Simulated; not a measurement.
# The bromine atom (doublet): density functionals in aug-cc-pVDZ, part 2 of 2

Gaussian basis; aug-cc-pVDZ, all electrons in the functionals, frozen cores in the correlation of double hybrids and RPA. Earlier steps stand in the parts before.

## 11. r2SCAN0 (unrestricted)

Input file in.yaml:

```yaml
crystal:
  periodic: [false, false, false]
  atoms:
    - {symbol: Br, position_ang: [0.000000, 0.000000, 0.000000]}
basis:
  gaussian: {orbitals: aug-cc-pVDZ}
magnetization: {spin_polarized: true, initial_magnetization: 1}
hamiltonian: {xc: {name: r2SCAN0}}
```

Run with:

```console
dft run in.yaml --threads 1 --pin off --events-out ev --progress --plain --max-ram 3916MiB
```

The log of the run (excerpt; [...] marks lines left out):

```text
Functional definition: r2SCAN0
  name "r2SCAN0"
  cite "Bursch, Neugebauer, Ehlert & Grimme, J. Chem. Phys. 156, 134105 (2022) doi:10.1063/5.0086040"
  cite "Furness, Kaplan, Ning, Perdew & Sun, J. Phys. Chem. Lett. 11, 8208 (2020) doi:10.1021/acs.jpclett.0c02405"
  cite "Furness, Kaplan, Ning, Perdew & Sun, J. Phys. Chem. Lett. 11, 9248 (2020) doi:10.1021/acs.jpclett.0c03077"
  parent r2scan
[...]
240 factors; integrals over basis functions are off by at most 2.0e-5 eV
[...]
mean field -70043.99691331 eV, -2574.0694090379 hartree, gradient 6.5e-5 eV, S^2 0.753418; 0 other end points of the search recorded, 0 dependent functions left out
reference -70043.99692885 eV, -2574.0694096089 hartree; 18, 17 occupied and 18, 19 virtual orbitals, 240 factors
Total energy: -70043.99692885 eV, -2574.0694096089 hartree
```

Run time: 1.2 s. Hardware: 1 thread of Intel Xeon, shared host.

From the report: ⟨S²⟩ of the determinant 0.753 (pure doublet: 0.75).

## 12. BHLYP (unrestricted)

Changes to in.yaml since step 11:

```diff
@@ -7,2 +7,2 @@
 magnetization: {spin_polarized: true, initial_magnetization: 1}
-hamiltonian: {xc: {name: r2SCAN0}}
+hamiltonian: {xc: {name: BHLYP}}
```

Launched as before.

The log of the run:

```text
Functional definition: BHLYP
  name "BHLYP"
  cite "Becke, J. Chem. Phys. 98, 1372 (1993) doi:10.1063/1.464304"
  cite "Becke, Phys. Rev. A 38, 3098 (1988) doi:10.1103/PhysRevA.38.3098"
  cite "Lee, Yang & Parr, Phys. Rev. B 37, 785 (1988) doi:10.1103/PhysRevB.37.785"
  parameter a = 0.5
  exchange = (1 - a)*b88_x + a*exact_x
  correlation = lyp_c
240 factors; integrals over basis functions are off by at most 2.0e-5 eV
mean field evaluation 1: about -70044.3182 eV, gradient 2.5e0 eV
mean field evaluation 2: about -70044.3647 eV, gradient 5.2e-1 eV
mean field evaluation 4: about -70044.3672 eV, gradient 5.7e-2 eV
mean field evaluation 8: about -70044.3673 eV, gradient 3.1e-4 eV
mean field -70044.36727216 eV, -2574.0830194746 hartree, gradient 4.6e-5 eV, S^2 0.752675; 0 other end points of the search recorded, 0 dependent functions left out
reference -70044.36739054 eV, -2574.0830238248 hartree; 18, 17 occupied and 18, 19 virtual orbitals, 240 factors
Total energy: -70044.36739054 eV, -2574.0830238248 hartree
```

It took 0.56 s on 1 thread of Intel Xeon, shared host.

From the report: ⟨S²⟩ of the determinant 0.753 (pure doublet: 0.75).

## 13. CAM-B3LYP (unrestricted)

Changes to in.yaml since step 12:

```diff
@@ -7,2 +7,2 @@
 magnetization: {spin_polarized: true, initial_magnetization: 1}
-hamiltonian: {xc: {name: BHLYP}}
+hamiltonian: {xc: {name: CAM-B3LYP}}
```

The command is unchanged.

The log of the run (excerpt; [...] marks lines left out):

```text
Functional definition: CAM-B3LYP
  name "CAM-B3LYP"
  cite "Yanai, Tew & Handy, Chem. Phys. Lett. 393, 51 (2004) doi:10.1016/j.cplett.2004.06.011"
  cite "Iikura, Tsuneda, Yanai & Hirao, J. Chem. Phys. 115, 3540 (2001) doi:10.1063/1.1383587"
  cite "Becke, Phys. Rev. A 38, 3098 (1988) doi:10.1103/PhysRevA.38.3098"
  cite "Lee, Yang & Parr, Phys. Rev. B 37, 785 (1988) doi:10.1103/PhysRevB.37.785"
  cite "Vosko, Wilk & Nusair, Can. J. Phys. 58, 1200 (1980) doi:10.1139/p80-159"
[...]
  # Exact exchange under (alpha + beta erf(omega r))/r, Becke's under what is left of 1/r.
[...]
240 factors; integrals over basis functions are off by at most 2.0e-5 eV
77 factors; integrals over basis functions are off by at most 2.6e-5 eV
[...]
mean field -70047.92542131 eV, -2574.2137790438 hartree, gradient 5.1e-6 eV, S^2 0.751838; 0 other end points of the search recorded, 0 dependent functions left out
reference -70047.92550584 eV, -2574.2137821505 hartree; 18, 17 occupied and 18, 19 virtual orbitals, 240 factors
Total energy: -70047.92550584 eV, -2574.2137821505 hartree
```

Run time: 0.76 s. Hardware: 1 thread of Intel Xeon, shared host.

From the report: ⟨S²⟩ of the determinant 0.752 (pure doublet: 0.75).

## 14. wB97X-V (unrestricted)

Changes to in.yaml since step 13:

```diff
@@ -7,2 +7,2 @@
 magnetization: {spin_polarized: true, initial_magnetization: 1}
-hamiltonian: {xc: {name: CAM-B3LYP}}
+hamiltonian: {xc: {name: wB97X-V}}
```

The command is unchanged.

The log of the run (excerpt; [...] marks lines left out):

```text
Functional definition: wB97X-V
  name "wB97X-V"
  cite "Mardirossian & Head-Gordon, Phys. Chem. Chem. Phys. 16, 9904 (2014) doi:10.1039/C3CP54374A"
  cite "Becke, J. Chem. Phys. 107, 8554 (1997) doi:10.1063/1.475007"
  cite "Vydrov & Van Voorhis, J. Chem. Phys. 133, 244103 (2010) doi:10.1063/1.3521275"
[...]
      + integral(e_c_pw_opposite_spin*poly(b97_u_opposite, cos0, cos1)) + vv10(b, c)
240 factors; integrals over basis functions are off by at most 2.0e-5 eV
77 factors; integrals over basis functions are off by at most 2.2e-5 eV
[...]
mean field -70038.00051434 eV, -2573.8490454400 hartree, gradient 1.1e-5 eV, S^2 0.751800; 0 other end points of the search recorded, 0 dependent functions left out
reference -70038.00051259 eV, -2573.8490453759 hartree; 18, 17 occupied and 18, 19 virtual orbitals, 240 factors
Total energy: -70038.00051259 eV, -2573.8490453759 hartree
```

It took 1.6 s on 1 thread of Intel Xeon, shared host.

From the report: ⟨S²⟩ of the determinant 0.752 (pure doublet: 0.75).

## 15. wB97M-V (unrestricted)

Changes to in.yaml since step 14:

```diff
@@ -7,2 +7,3 @@
 magnetization: {spin_polarized: true, initial_magnetization: 1}
-hamiltonian: {xc: {name: wB97X-V}}
+hamiltonian: {xc: {name: wB97M-V}}
+output: {orbitals: {seedname: orbitals}}
```

Launched as before.

The log of the run (excerpt; [...] marks lines left out):

```text
Functional definition: wB97M-V
  name "wB97M-V"
  cite "Mardirossian & Head-Gordon, J. Chem. Phys. 144, 214110 (2016) doi:10.1063/1.4952647"
  cite "Becke, J. Chem. Phys. 107, 8554 (1997) doi:10.1063/1.475007"
  cite "Vydrov & Van Voorhis, J. Chem. Phys. 133, 244103 (2010) doi:10.1063/1.3521275"
  # Of w^i u^j: cxij and so on, Table III.
[...]
  gx(w, u) = 1 - cx + cx01*u + cx10*w
  gss(w, u) = css00 + css04*u^4 + css10*w + css20*w^2 + css43*w^4*u^3
  gos(w, u) = cos00 + cos10*w + (cos20 + cos21*u)*w^2 + (cos60 + cos61*u)*w^6
[...]
      + integral(e_c_pw_mod_opposite_spin*gos(b97_w_opposite, b97_u_opposite)) + vv10(b, c)
240 factors; integrals over basis functions are off by at most 2.0e-5 eV
77 factors; integrals over basis functions are off by at most 2.2e-5 eV
[...]
mean field -70040.57785090 eV, -2573.9437608118 hartree, gradient 5.7e-5 eV, S^2 0.751716; 0 other end points of the search recorded, 0 dependent functions left out
reference -70040.57789601 eV, -2573.9437624694 hartree; 18, 17 occupied and 18, 19 virtual orbitals, 240 factors
Total energy: -70040.57789601 eV, -2573.9437624694 hartree
```

It took 1.7 s on 1 thread of Intel Xeon, shared host.

From the report: ⟨S²⟩ of the determinant 0.752 (pure doublet: 0.75).

## 16. HSE06 (unrestricted)

Changes to in.yaml since step 15:

```diff
@@ -7,3 +7,2 @@
 magnetization: {spin_polarized: true, initial_magnetization: 1}
-hamiltonian: {xc: {name: wB97M-V}}
-output: {orbitals: {seedname: orbitals}}
+hamiltonian: {xc: {name: HSE06}}
```

Launched as before.

The log of the run (excerpt; [...] marks lines left out):

```text
Functional definition: HSE06
  name "HSE06"
  cite "Heyd, Scuseria & Ernzerhof, J. Chem. Phys. 118, 8207 (2003) doi:10.1063/1.1564060"
  cite "Krukau, Vydrov, Izmaylov & Scuseria, J. Chem. Phys. 125, 224106 (2006) doi:10.1063/1.2404663"
  cite "Heyd & Scuseria, J. Chem. Phys. 120, 7274 (2004) doi:10.1063/1.1668634"
  cite "Ernzerhof & Perdew, J. Chem. Phys. 109, 3313 (1998) doi:10.1063/1.476928"
  cite "Perdew, Burke & Ernzerhof, Phys. Rev. Lett. 77, 3865 (1996) doi:10.1103/PhysRevLett.77.3865"
  parent pbe
[...]
  # The whole range is PBE's own exchange, as in plane waves. The composition of these papers is wPBEh.
[...]
240 factors; integrals over basis functions are off by at most 2.0e-5 eV
26 factors; integrals over basis functions are off by at most 1.4e-5 eV
[...]
mean field -70036.43121808 eV, -2573.7913748665 hartree, gradient 3.7e-5 eV, S^2 0.752222; 0 other end points of the search recorded, 0 dependent functions left out
reference -70036.43125867 eV, -2573.7913763581 hartree; 18, 17 occupied and 18, 19 virtual orbitals, 240 factors
Total energy: -70036.43125867 eV, -2573.7913763581 hartree
```

It took 0.7 s on 1 thread of Intel Xeon, shared host.

From the report: ⟨S²⟩ of the determinant 0.752 (pure doublet: 0.75).

## 17. B2PLYP (unrestricted)

Changes to in.yaml since step 16:

```diff
@@ -7,2 +7,3 @@
 magnetization: {spin_polarized: true, initial_magnetization: 1}
-hamiltonian: {xc: {name: HSE06}}
+hamiltonian: {xc: {name: B2PLYP}}
+correlation: {electrons: outside_noble_gas}
```

The command is unchanged.

The log of the run (excerpt; [...] marks lines left out):

```text
Functional definition: B2PLYP
  name "B2PLYP"
  cite "Grimme, J. Chem. Phys. 124, 034108 (2006) doi:10.1063/1.2148954"
  cite "Becke, Phys. Rev. A 38, 3098 (1988) doi:10.1103/PhysRevA.38.3098"
  cite "Lee, Yang & Parr, Phys. Rev. B 37, 785 (1988) doi:10.1103/PhysRevB.37.785"
[...]
240 factors; integrals over basis functions are off by at most 2.0e-5 eV
[...]
mean field -70031.92655297 eV, -2573.6258314770 hartree, gradient 3.3e-6 eV, S^2 0.753119; 0 other end points of the search recorded, 0 dependent functions left out
14 core orbitals not correlated: weight in the atoms' cores, before any rotation towards them, 1.000 or more for the frozen orbitals, at most 0.000 for the correlated occupied ones
reference -70031.92666316 eV, -2573.6258355262 hartree; 4, 3 occupied and 18, 19 virtual orbitals, 240 factors
second order -3.26279817 eV of doubles, -0.00000000 eV of singles
Total energy: -70032.80761866 eV, -2573.6582100440 hartree
```

It took 0.64 s on 1 thread of Intel Xeon, shared host.

From the report: ⟨S²⟩ of the determinant 0.753 (pure doublet: 0.75).

## 18. PBE-QIDH (unrestricted)

Changes to in.yaml since step 17:

```diff
@@ -7,3 +7,3 @@
 magnetization: {spin_polarized: true, initial_magnetization: 1}
-hamiltonian: {xc: {name: B2PLYP}}
+hamiltonian: {xc: {name: PBE-QIDH}}
 correlation: {electrons: outside_noble_gas}
```

The command is unchanged.

The log of the run (excerpt; [...] marks lines left out):

```text
Functional definition: PBE-QIDH
  name "PBE-QIDH"
  cite "Brémond, Sancho-García, Pérez-Jiménez & Adamo, J. Chem. Phys. 141, 031101 (2014) doi:10.1063/1.4890314"
  cite "Perdew, Burke & Ernzerhof, Phys. Rev. Lett. 77, 3865 (1996) doi:10.1103/PhysRevLett.77.3865"
[...]
240 factors; integrals over basis functions are off by at most 2.0e-5 eV
[...]
mean field -70025.40406408 eV, -2573.3861344312 hartree, gradient 9.2e-6 eV, S^2 0.754280; 0 other end points of the search recorded, 0 dependent functions left out
14 core orbitals not correlated: weight in the atoms' cores, before any rotation towards them, 1.000 or more for the frozen orbitals, at most 0.000 for the correlated occupied ones
reference -70025.40407677 eV, -2573.3861348977 hartree; 4, 3 occupied and 18, 19 virtual orbitals, 240 factors
second order -3.02097240 eV of doubles, -0.00000000 eV of singles
Total energy: -70026.41106757 eV, -2573.4231411270 hartree
```

Run time: 0.67 s. Hardware: 1 thread of Intel Xeon, shared host.

From the report: ⟨S²⟩ of the determinant 0.754 (pure doublet: 0.75).

## 19. RPA-PBE

Input file in.yaml:

```yaml
crystal:
  periodic: [false, false, false]
  atoms:
    - {symbol: Br, position_ang: [0.000000, 0.000000, 0.000000]}
basis:
  gaussian: {orbitals: aug-cc-pVDZ}
magnetization: {spin_polarized: true, initial_magnetization: 1}
hamiltonian: {xc: {name: PBE}}
correlation: {method: rpa, electrons: outside_noble_gas}
```

The command is unchanged.

The log of the run (excerpt; [...] marks lines left out):

```text
Functional definition: PBE
  name "PBE"
  cite "Perdew, Burke & Ernzerhof, Phys. Rev. Lett. 77, 3865 (1996) doi:10.1103/PhysRevLett.77.3865"
  parent pbe
[...]
240 factors; integrals over basis functions are off by at most 2.0e-5 eV
[...]
mean field -70033.82930242 eV, -2573.6957562296 hartree, gradient 2.2e-6 eV, S^2 0.751379; 3 other end points of the search recorded, 0 dependent functions left out
14 core orbitals not correlated: weight in the atoms' cores, before any rotation towards them, 1.000 or more for the frozen orbitals, at most 0.000 for the correlated occupied ones
reference -69997.51631531 eV, -2572.3612785670 hartree; 4, 3 occupied and 18, 19 virtual orbitals, 240 factors
Total energy: -70002.61249010 eV, -2572.5485595362 hartree
```

Run time: 1.3 s. Hardware: 1 thread of Intel Xeon, shared host.

From the report: ⟨S²⟩ of the determinant 0.751 (pure doublet: 0.75).

## 20. Side by side

```csv
functional,energy (eV),⟨S²⟩,time
SPW92,-69947.0774,0.751,0.58 s
PBE,-70033.8293,0.751,0.88 s
BLYP,-70045.2012,0.751,1.1 s
revPBE,-70038.4436,0.752,0.88 s
r2SCAN,-70043.9453,0.753,1.7 s
B97M-V,-70031.7545,0.753,2.6 s
PBE0,-70036.3104,0.752,0.52 s
B3LYP,-70045.2631,0.752,0.58 s
r2SCANh,-70043.9635,0.753,1.9 s
r2SCAN0,-70043.9969,0.753,1.2 s
BHLYP,-70044.3674,0.753,0.56 s
CAM-B3LYP,-70047.9255,0.752,0.76 s
wB97X-V,-70038.0005,0.752,1.6 s
wB97M-V,-70040.5779,0.752,1.7 s
HSE06,-70036.4313,0.752,0.7 s
B2PLYP,-70032.8076,0.753,0.64 s
PBE-QIDH,-70026.4111,0.754,0.67 s
RPA-PBE,-70002.6125,0.751,1.3 s
```

Orbital levels of the runs that wrote orbitals: PBE HOMO -7.45, LUMO -7.37 eV; PBE0 HOMO -8.77, LUMO -6.11 eV; wB97M-V HOMO -11.07, LUMO -3.85 eV.

## 21. Summary of results

The summary covers parts 1 to 2.

| quantity | value |
| --- | --- |
| spread of total energies | 100.8 eV |
| quickest, slowest | PBE0 0.52 s, B97M-V 2.6 s |

What this shows: Total energies of different functionals can't be ranked; only differences within one functional count. These atomic energies are the zero for atomisation energies at the same level.
